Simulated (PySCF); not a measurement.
# CH12Si4: fields and orbitals, part 3 of 3

For CH12Si4, the scripts below analyse its density (charges, bond critical points, surface potential), see where an electron leaves and enters and measure its response to a uniform field.

PySCF 2.14.0; Gaussian basis, gas phase.

**5. Response to an electric field (PBE0/def2-tzvp)**

Input file input.py:

```python
import numpy as np
from pyscf import gto, scf, dft
from pyscf.scf import atom_ks, atom_hf
from scipy.linalg import block_diag

def solve(mol, dm0=None, hcore=None):
    mf = (dft.UKS if mol.spin else dft.RKS)(mol, xc='pbe0')
    mf.grids.level = 3
    mf = mf.density_fit(auxbasis='def2-universal-jkfit')
    mf.conv_tol, mf.max_cycle = 1e-8, 80
    if hcore is not None:
        mf.get_hcore = lambda *args: hcore
    mf.kernel(dm0)
    if not mf.converged:
        mf = mf.newton().run(mf.mo_coeff, mf.mo_occ, max_cycle=30)
    assert mf.converged, 'SCF not converged'
    return mf

mol = gto.M(atom='''
Si     1.08322    -0.11717    -1.56370
C     -0.00043    -0.00039    -0.00043
Si     1.09314    -0.21538     1.54638
Si    -0.85268     1.70398     0.05645
Si    -1.32348    -1.37127    -0.03888
H      1.75073    -1.42076    -1.63153
H      0.26603     0.04547    -2.77012
H      2.11110     0.93047    -1.55668
H      1.75916    -1.52120     1.52879
H      0.28080    -0.13048     2.76608
H      2.12053     0.82915     1.60063
H     -1.70043     1.89538    -1.12431
H      0.14700     2.77810     0.08877
H     -1.69409     1.81987     1.25157
H     -2.17745    -1.22790    -1.22420
H     -0.69244    -2.69444    -0.08538
H     -2.17110    -1.30353     1.15547
''', basis='def2-tzvp', charge=0, spin=0, verbose=4)
field = np.array([0.004, 0.0, 0.0])  # atomic units
mol.set_common_orig(mol.atom_charges() @ mol.atom_coords() / mol.atom_charges().sum())
mf = solve(mol)
out = dict(dm0=mf.make_rdm1(), d0=mf.dip_moment(unit='AU'), e0=mf.e_tot)
for name, sign in (('p', 1), ('m', -1)):
    h = mf.get_hcore() + sign * np.einsum('x,xij->ij', field, mol.intor('int1e_r'))
    mi = solve(mol, mf.make_rdm1(), h)
    out.update({'dm' + name: mi.make_rdm1(), 'd' + name: mi.dip_moment(unit='AU'), 'e' + name: mi.e_tot})
# spherically averaged free atoms, for the promolecule
atm = atom_ks.get_atm_nrks(mol, xc='pbe0')
pro = block_diag(*[(atm[a[0]][2] * atm[a[0]][3]) @ atm[a[0]][2].T for a in mol._atom])
np.savez('result.npz', pro=pro, **out)
```

Command:

```
> OMP_NUM_THREADS=1 python input.py
```

Log:

```text
[ENV] PYSCF_TMPDIR <dir>
[ENV] PYSCF_MAX_MEMORY 2200
[INPUT] verbose = 4
[INPUT] num. atoms = 17
[INPUT] num. electrons = 74
[INPUT] charge = 0
[INPUT] spin (= nelec alpha-beta = 2S) = 0
[INPUT] symmetry False subgroup None
[INPUT] Mole.unit = angstrom
[INPUT] Symbol           X                Y                Z      unit          X                Y                Z       unit  Magmom
[INPUT]  1 Si     1.083220000000  -0.117170000000  -1.563700000000 AA    2.046989132651  -0.221419210015  -2.954964740982 Bohr   0.0
[INPUT]  2 C     -0.000430000000  -0.000390000000  -0.000430000000 AA   -0.000812582234  -0.000736993189  -0.000812582234 Bohr   0.0
[INPUT]  3 Si     1.093140000000  -0.215380000000   1.546380000000 AA    2.065735215807  -0.407009212709   2.922234684505 Bohr   0.0
[INPUT]  4 Si    -0.852680000000   1.703980000000   0.056450000000 AA   -1.611331671894   3.220055521736   0.106675039732 Bohr   0.0
[INPUT]  5 Si    -1.323480000000  -1.371270000000  -0.038880000000 AA   -2.501014731339  -2.591324742832  -0.073472551723 Bohr   0.0
[INPUT]  6 H      1.750730000000  -1.420760000000  -1.631530000000 AA    3.308400218060  -2.684847288737  -3.083144864012 Bohr   0.0
[INPUT]  7 H      0.266030000000   0.045470000000  -2.770120000000 AA    0.502723840918   0.085925846884  -5.234768132180 Bohr   0.0
[INPUT]  8 H      2.111100000000   0.930470000000  -1.556680000000 AA    3.989400821569   1.758333467124  -2.941698863588 Bohr   0.0
[INPUT]  9 H      1.759160000000  -1.521200000000   1.528790000000 AA    3.324330609290  -2.874651380688   2.888994401974 Bohr   0.0
[INPUT] 10 H      0.280800000000  -0.130480000000   2.766080000000 AA    0.530635095778  -0.246571464733   5.227133638637 Bohr   0.0
[INPUT] 11 H      2.120530000000   0.829150000000   1.600630000000 AA    4.007220938924   1.566866416183   3.024752326763 Bohr   0.0
[INPUT] 12 H     -1.700430000000   1.895380000000  -1.124310000000 AA   -3.213346993994   3.581749101978  -2.124637979110 Bohr   0.0
[INPUT] 13 H      0.147000000000   2.778100000000   0.088770000000 AA    0.277789740311   5.249848146654   0.167750988078 Bohr   0.0
[INPUT] 14 H     -1.694090000000   1.819870000000   1.251570000000 AA   -3.201366130364   3.439055882312   2.365124525722 Bohr   0.0
[INPUT] 15 H     -2.177450000000  -1.227900000000  -1.224200000000 AA   -4.114784149934  -2.320394708353  -2.313402721693 Bohr   0.0
[INPUT] 16 H     -0.692440000000  -2.694440000000  -0.085380000000 AA   -1.308521957694  -5.091753659073  -0.161344816515 Bohr   0.0
[INPUT] 17 H     -2.171100000000  -1.303530000000   1.155470000000 AA   -4.102784389043  -2.463314695154   2.183521845151 Bohr   0.0

nuclear repulsion = 448.55690110806
number of shells = 111
number of NR pGTOs = 394
number of NR cGTOs = 251
basis = def2-tzvp
ecp = {}

******** <class 'pyscf.df.df_jk.DFRKS'> ********
method = DFRKS
initial guess = minao
damping factor = 0
level_shift factor = 0
DIIS = <class 'pyscf.scf.diis.CDIIS'>
diis_start_cycle = 1
diis_space = 8
diis_damp = 0
SCF conv_tol = 1e-08
SCF conv_tol_grad = None
SCF max_cycles = 80
direct_scf = False
XC library pyscf.dft.libxc version 7.0.0
    S. Lehtola, C. Steigemann, M. J.T. Oliveira, and M. A.L. Marques.,  SoftwareX 7, 1–5 (2018)
XC functionals = pbe0
    C. Adamo and V. Barone.,  J. Chem. Phys. 110, 6158 (1999)
    M. Ernzerhof and G. E. Scuseria.,  J. Chem. Phys. 110, 5029 (1999)
radial grids:
    Treutler-Ahlrichs [JCP 102, 346 (1995); DOI:10.1063/1.469408] (M4) radial grids

becke partition: Becke, JCP 88, 2547 (1988); DOI:10.1063/1.454033
pruning grids: <function nwchem_prune at 0xf1fced4b3100>
grids dens level: 3
symmetrized grids: False
atomic radii adjust function: <function treutler_atomic_radii_adjust at 0xf1fced4b3060>
small_rho_cutoff = 0
Set gradient conv threshold to 0.0001
Initial guess from minao.
tot grids = 208536
******** <class 'pyscf.df.df.DF'> ********
auxbasis = def2-universal-jkfit
init E= -1202.62121932951
  HOMO = -0.341666010222901  LUMO = -0.059653454840312  gap/eV = 7.67395
cycle= 1 E= -1202.7618758598  delta_E= -0.141  |g|= 0.357  |ddm|=  2.9
  HOMO = -0.282271804170954  LUMO = 0.000397016614445854  gap/eV = 7.69181
cycle= 2 E= -1202.73869050633  delta_E= 0.0232  |g|= 0.434  |ddm|= 0.542
  HOMO = -0.329998018273574  LUMO = -0.0151007400260722  gap/eV = 8.56879
cycle= 3 E= -1202.7869029318  delta_E= -0.0482  |g|= 0.0849  |ddm|= 0.338
  HOMO = -0.320785834601053  LUMO = -0.0106757093601446  gap/eV = 8.43853
cycle= 4 E= -1202.78889097925  delta_E= -0.00199  |g|= 0.0133  |ddm|= 0.0708
  HOMO = -0.32316332215664  LUMO = -0.0119972963627895  gap/eV = 8.46726
cycle= 5 E= -1202.78893093112  delta_E= -4e-05  |g|= 0.00162  |ddm|= 0.0134
  HOMO = -0.32273713824249  LUMO = -0.0116567415568464  gap/eV = 8.46493
cycle= 6 E= -1202.78893195725  delta_E= -1.03e-06  |g|= 0.000222  |ddm|= 0.00246
  HOMO = -0.322742462236708  LUMO = -0.0116621870135649  gap/eV = 8.46493
cycle= 7 E= -1202.78893197103  delta_E= -1.38e-08  |g|= 2.73e-05  |ddm|= 0.000267
  HOMO = -0.322744667908938  LUMO = -0.0116631373172498  gap/eV = 8.46496
cycle= 8 E= -1202.78893197122  delta_E= -1.87e-10  |g|= 1.13e-05  |ddm|= 3.38e-05
  HOMO = -0.322743679555805  LUMO = -0.0116626373948148  gap/eV = 8.46495
Extra cycle  E= -1202.78893197122  delta_E= -9.09e-13  |g|= 1.17e-05  |ddm|= 1.91e-05
converged SCF energy = -1202.78893197122
Dipole moment(X, Y, Z, A.U.):  0.00082,  0.00084,  0.00153

******** <class 'pyscf.df.df_jk.DFRKS'> ********
method = DFRKS
initial guess = minao
damping factor = 0
level_shift factor = 0
DIIS = <class 'pyscf.scf.diis.CDIIS'>
diis_start_cycle = 1
diis_space = 8
diis_damp = 0
SCF conv_tol = 1e-08
SCF conv_tol_grad = None
SCF max_cycles = 80
direct_scf = False
XC library pyscf.dft.libxc version 7.0.0
    S. Lehtola, C. Steigemann, M. J.T. Oliveira, and M. A.L. Marques.,  SoftwareX 7, 1–5 (2018)
XC functionals = pbe0
    C. Adamo and V. Barone.,  J. Chem. Phys. 110, 6158 (1999)
    M. Ernzerhof and G. E. Scuseria.,  J. Chem. Phys. 110, 5029 (1999)
radial grids:
    Treutler-Ahlrichs [JCP 102, 346 (1995); DOI:10.1063/1.469408] (M4) radial grids

becke partition: Becke, JCP 88, 2547 (1988); DOI:10.1063/1.454033
pruning grids: <function nwchem_prune at 0xf1fced4b3100>
grids dens level: 3
symmetrized grids: False
atomic radii adjust function: <function treutler_atomic_radii_adjust at 0xf1fced4b3060>
small_rho_cutoff = 0
Overwritten attributes  get_hcore  of <class 'pyscf.df.df_jk.DFRKS'>
Set gradient conv threshold to 0.0001
tot grids = 208536
******** <class 'pyscf.df.df.DF'> ********
auxbasis = def2-universal-jkfit
init E= -1202.78893524445
  HOMO = -0.320280802946523  LUMO = -0.0136431782992046  gap/eV = 8.34403
cycle= 1 E= -1202.78956033853  delta_E= -0.000625  |g|= 0.0265  |ddm|= 0.151
  HOMO = -0.322723842230726  LUMO = -0.0123230420055866  gap/eV = 8.44644
cycle= 2 E= -1202.789591288  delta_E= -3.09e-05  |g|= 0.027  |ddm|= 0.0488
  HOMO = -0.321969649309768  LUMO = -0.0126556040976903  gap/eV = 8.41686
cycle= 3 E= -1202.78985969261  delta_E= -0.000268  |g|= 0.00232  |ddm|= 0.0236
  HOMO = -0.321881343146034  LUMO = -0.0127054525131063  gap/eV = 8.41310
cycle= 4 E= -1202.78986112248  delta_E= -1.43e-06  |g|= 0.000396  |ddm|= 0.00231
  HOMO = -0.321821280131069  LUMO = -0.012682973117695  gap/eV = 8.41208
cycle= 5 E= -1202.78986113636  delta_E= -1.39e-08  |g|= 0.000312  |ddm|= 0.000503
  HOMO = -0.32185373813491  LUMO = -0.0126958943824275  gap/eV = 8.41261
cycle= 6 E= -1202.78986116316  delta_E= -2.68e-08  |g|= 3.03e-05  |ddm|= 0.000226
  HOMO = -0.321852024659411  LUMO = -0.0126945929792183  gap/eV = 8.41260
cycle= 7 E= -1202.7898611634  delta_E= -2.36e-10  |g|= 4.06e-06  |ddm|= 3.1e-05
  HOMO = -0.321852156183902  LUMO = -0.0126946553434396  gap/eV = 8.41260
Extra cycle  E= -1202.7898611634  delta_E= -3.41e-12  |g|= 2.49e-06  |ddm|= 6.54e-06
converged SCF energy = -1202.7898611634
Dipole moment(X, Y, Z, A.U.):  0.46383,  0.00098,  0.00158

******** <class 'pyscf.df.df_jk.DFRKS'> ********
method = DFRKS
initial guess = minao
damping factor = 0
level_shift factor = 0
DIIS = <class 'pyscf.scf.diis.CDIIS'>
diis_start_cycle = 1
diis_space = 8
diis_damp = 0
SCF conv_tol = 1e-08
SCF conv_tol_grad = None
SCF max_cycles = 80
direct_scf = False
XC library pyscf.dft.libxc version 7.0.0
    S. Lehtola, C. Steigemann, M. J.T. Oliveira, and M. A.L. Marques.,  SoftwareX 7, 1–5 (2018)
XC functionals = pbe0
    C. Adamo and V. Barone.,  J. Chem. Phys. 110, 6158 (1999)
    M. Ernzerhof and G. E. Scuseria.,  J. Chem. Phys. 110, 5029 (1999)
radial grids:
    Treutler-Ahlrichs [JCP 102, 346 (1995); DOI:10.1063/1.469408] (M4) radial grids

becke partition: Becke, JCP 88, 2547 (1988); DOI:10.1063/1.454033
pruning grids: <function nwchem_prune at 0xf1fced4b3100>
grids dens level: 3
symmetrized grids: False
atomic radii adjust function: <function treutler_atomic_radii_adjust at 0xf1fced4b3060>
small_rho_cutoff = 0
Set gradient conv threshold to 0.0001
tot grids = 208536
******** <class 'pyscf.df.df.DF'> ********
auxbasis = def2-universal-jkfit
init E= -1202.78892869799
  HOMO = -0.320193089115383  LUMO = -0.0135974283828901  gap/eV = 8.34289
cycle= 1 E= -1202.78955390723  delta_E= -0.000625  |g|= 0.0265  |ddm|= 0.151
  HOMO = -0.322636304499228  LUMO = -0.0123138824280039  gap/eV = 8.44430
cycle= 2 E= -1202.78958505514  delta_E= -3.11e-05  |g|= 0.027  |ddm|= 0.0488
  HOMO = -0.321879146771662  LUMO = -0.0126364119847763  gap/eV = 8.41492
cycle= 3 E= -1202.78985299504  delta_E= -0.000268  |g|= 0.00232  |ddm|= 0.0236
  HOMO = -0.321798042734099  LUMO = -0.0126871391439578  gap/eV = 8.41134
cycle= 4 E= -1202.78985442831  delta_E= -1.43e-06  |g|= 0.000412  |ddm|= 0.00232
  HOMO = -0.3217353028072  LUMO = -0.0126636029438738  gap/eV = 8.41027
cycle= 5 E= -1202.78985444502  delta_E= -1.67e-08  |g|= 0.000318  |ddm|= 0.000515
  HOMO = -0.321768173041299  LUMO = -0.0126767390316429  gap/eV = 8.41081
cycle= 6 E= -1202.78985447278  delta_E= -2.78e-08  |g|= 2.96e-05  |ddm|= 0.000229
  HOMO = -0.321766584730409  LUMO = -0.0126754859991051  gap/eV = 8.41080
cycle= 7 E= -1202.78985447301  delta_E= -2.24e-10  |g|= 4.05e-06  |ddm|= 3.07e-05
  HOMO = -0.321766712810928  LUMO = -0.0126755486980529  gap/eV = 8.41080
Extra cycle  E= -1202.78985447301  delta_E= -5.91e-12  |g|= 2.47e-06  |ddm|= 6.53e-06
converged SCF energy = -1202.78985447301
Dipole moment(X, Y, Z, A.U.): -0.46215,  0.00078,  0.00153
Spherically averaged atomic KS for {'C', 'H', 'Si'}

******** <class 'pyscf.scf.atom_ks.AtomSphAverageRKS'> ********
method = AtomSphAverageRKS
initial guess = vsap
damping factor = 0
level_shift factor = 0
diis_start_cycle = 1
diis_space = 12
SCF conv_tol = 1e-09
SCF conv_tol_grad = None
SCF max_cycles = 50
direct_scf = True
direct_scf_tol = 1e-13
XC library pyscf.dft.libxc version 7.0.0
    S. Lehtola, C. Steigemann, M. J.T. Oliveira, and M. A.L. Marques.,  SoftwareX 7, 1–5 (2018)
XC functionals = pbe0
    C. Adamo and V. Barone.,  J. Chem. Phys. 110, 6158 (1999)
    M. Ernzerhof and G. E. Scuseria.,  J. Chem. Phys. 110, 5029 (1999)
radial grids:
    Treutler-Ahlrichs [JCP 102, 346 (1995); DOI:10.1063/1.469408] (M4) radial grids

becke partition: Becke, JCP 88, 2547 (1988); DOI:10.1063/1.454033
pruning grids: <function nwchem_prune at 0xf1fced4b3100>
grids dens level: 3
symmetrized grids: False
atomic radii adjust function: <function treutler_atomic_radii_adjust at 0xf1fced4b3060>
User specified grid scheme (100, 434)
small_rho_cutoff = 0
Set gradient conv threshold to 3.16228e-05
tot grids = 24008
init E= 159.393318460965
cycle= 1 E= 159.387232838703  delta_E= -0.00609  |g|=    0  |ddm|= 0.194
cycle= 2 E= 159.386804542331  delta_E= -0.000428  |g|=    0  |ddm|= 0.0854
cycle= 3 E= 159.386685441999  delta_E= -0.000119  |g|=    0  |ddm|= 0.0394
cycle= 4 E= 159.386659159659  delta_E= -2.63e-05  |g|=    0  |ddm|= 0.0207
cycle= 5 E= 159.386651366094  delta_E= -7.79e-06  |g|=    0  |ddm|= 0.0104
cycle= 6 E= 159.386649864743  delta_E= -1.5e-06  |g|=    0  |ddm|= 0.00502
cycle= 7 E= 159.386649419014  delta_E= -4.46e-07  |g|=    0  |ddm|= 0.00252
cycle= 8 E= 159.386649333382  delta_E= -8.56e-08  |g|=    0  |ddm|= 0.0012
cycle= 9 E= 159.386649307958  delta_E= -2.54e-08  |g|=    0  |ddm|= 0.000603
cycle= 10 E= 159.386649303075  delta_E= -4.88e-09  |g|=    0  |ddm|= 0.000288
cycle= 11 E= 159.386649301625  delta_E= -1.45e-09  |g|=    0  |ddm|= 0.000144
cycle= 12 E= 159.386649301284  delta_E= -3.4e-10  |g|=    0  |ddm|= 6.03e-05
Extra cycle  E= 159.386649301254  delta_E= -3.06e-11  |g|=    0  |ddm|= 2.29e-05
Atomic HF for atom  Si  converged. SCF energy = 159.386649301254

******** <class 'pyscf.scf.atom_ks.AtomSphAverageRKS'> ********
method = AtomSphAverageRKS
initial guess = vsap
damping factor = 0
level_shift factor = 0
diis_start_cycle = 1
diis_space = 12
SCF conv_tol = 1e-09
SCF conv_tol_grad = None
SCF max_cycles = 50
direct_scf = True
direct_scf_tol = 1e-13
XC library pyscf.dft.libxc version 7.0.0
    S. Lehtola, C. Steigemann, M. J.T. Oliveira, and M. A.L. Marques.,  SoftwareX 7, 1–5 (2018)
XC functionals = pbe0
    C. Adamo and V. Barone.,  J. Chem. Phys. 110, 6158 (1999)
    M. Ernzerhof and G. E. Scuseria.,  J. Chem. Phys. 110, 5029 (1999)
radial grids:
    Treutler-Ahlrichs [JCP 102, 346 (1995); DOI:10.1063/1.469408] (M4) radial grids

becke partition: Becke, JCP 88, 2547 (1988); DOI:10.1063/1.454033
pruning grids: <function nwchem_prune at 0xf1fced4b3100>
grids dens level: 3
symmetrized grids: False
atomic radii adjust function: <function treutler_atomic_radii_adjust at 0xf1fced4b3060>
User specified grid scheme (100, 434)
small_rho_cutoff = 0
Set gradient conv threshold to 3.16228e-05
tot grids = 24752
init E= 410.922615582765
cycle= 1 E= 410.892472581804  delta_E= -0.0301  |g|=    0  |ddm|= 0.594
cycle= 2 E= 410.88426865363  delta_E= -0.0082  |g|=    0  |ddm|= 0.287
cycle= 3 E= 410.878126019772  delta_E= -0.00614  |g|=    0  |ddm|= 0.145
cycle= 4 E= 410.877874742723  delta_E= -0.000251  |g|=    0  |ddm|= 0.0495
cycle= 5 E= 410.877698507031  delta_E= -0.000176  |g|=    0  |ddm|= 0.0248
cycle= 6 E= 410.877690931963  delta_E= -7.58e-06  |g|=    0  |ddm|= 0.00856
cycle= 7 E= 410.87768568413  delta_E= -5.25e-06  |g|=    0  |ddm|= 0.00428
cycle= 8 E= 410.877685456071  delta_E= -2.28e-07  |g|=    0  |ddm|= 0.00148
cycle= 9 E= 410.877685298417  delta_E= -1.58e-07  |g|=    0  |ddm|= 0.000742
cycle= 10 E= 410.877685291553  delta_E= -6.86e-09  |g|=    0  |ddm|= 0.000257
cycle= 11 E= 410.877685286809  delta_E= -4.74e-09  |g|=    0  |ddm|= 0.000129
cycle= 12 E= 410.877685286513  delta_E= -2.96e-10  |g|=    0  |ddm|= 1.56e-05
Extra cycle  E= 410.877685286476  delta_E= -3.69e-11  |g|=    0  |ddm|= 1.89e-05
Atomic HF for atom  C  converged. SCF energy = 410.877685286476

******** <class 'pyscf.scf.atom_ks.AtomSphAverageRKS'> ********
method = AtomSphAverageRKS
initial guess = vsap
damping factor = 0
level_shift factor = 0
diis_start_cycle = 1
diis_space = 12
SCF conv_tol = 1e-09
SCF conv_tol_grad = None
SCF max_cycles = 50
direct_scf = True
direct_scf_tol = 1e-13
XC library pyscf.dft.libxc version 7.0.0
    S. Lehtola, C. Steigemann, M. J.T. Oliveira, and M. A.L. Marques.,  SoftwareX 7, 1–5 (2018)
XC functionals = pbe0
    C. Adamo and V. Barone.,  J. Chem. Phys. 110, 6158 (1999)
    M. Ernzerhof and G. E. Scuseria.,  J. Chem. Phys. 110, 5029 (1999)
radial grids:
    Treutler-Ahlrichs [JCP 102, 346 (1995); DOI:10.1063/1.469408] (M4) radial grids

becke partition: Becke, JCP 88, 2547 (1988); DOI:10.1063/1.454033
pruning grids: <function nwchem_prune at 0xf1fced4b3100>
grids dens level: 3
symmetrized grids: False
atomic radii adjust function: <function treutler_atomic_radii_adjust at 0xf1fced4b3060>
User specified grid scheme (100, 434)
small_rho_cutoff = 0
Set gradient conv threshold to 3.16228e-05
tot grids = 26240
init E= 448.132178106314
cycle= 1 E= 448.121502937066  delta_E= -0.0107  |g|=    0  |ddm|= 0.281
cycle= 2 E= 448.121444940057  delta_E= -5.8e-05  |g|=    0  |ddm|= 0.0157
cycle= 3 E= 448.12144449831  delta_E= -4.42e-07  |g|=    0  |ddm|= 0.00174
cycle= 4 E= 448.121444495038  delta_E= -3.27e-09  |g|=    0  |ddm|= 0.000124
cycle= 5 E= 448.121444495019  delta_E= -1.94e-11  |g|=    0  |ddm|= 6.32e-06
Extra cycle  E= 448.121444495014  delta_E= -5.06e-12  |g|=    0  |ddm|= 5.82e-06
Atomic HF for atom  H  converged. SCF energy = 448.121444495014
```

Run time: 3 min. Hardware: 1 thread of Arm Neoverse V1, shared host; peak memory 1.4 GiB.

**6. Analysis of result.npz**

Change of the density in a field of 0.21 V/Å.

The induced dipole is 1.18 D (along the field); α along this axis, from the fields in both directions, is 116 bohr³ (17.2 Å³).


**7. Summary of results**

This closing draws on all 3 parts.

| quantity | value |
| --- | --- |
| dipole moment (PBE0/def2-tzvp) | 0.00 D |
| HOMO, LUMO (PBE0/def2-tzvp) | -8.78, -0.32 eV |
| polarisability along the field (PBE0/def2-tzvp) | 115.8 bohr³ |

In words: At PBE0/def2-tzvp: The highest Hirshfeld charge is on Si1, Si3, Si4 and Si5 (+0.29 e), the lowest on C2 (−0.31 e). The geometry was not optimised at these levels.
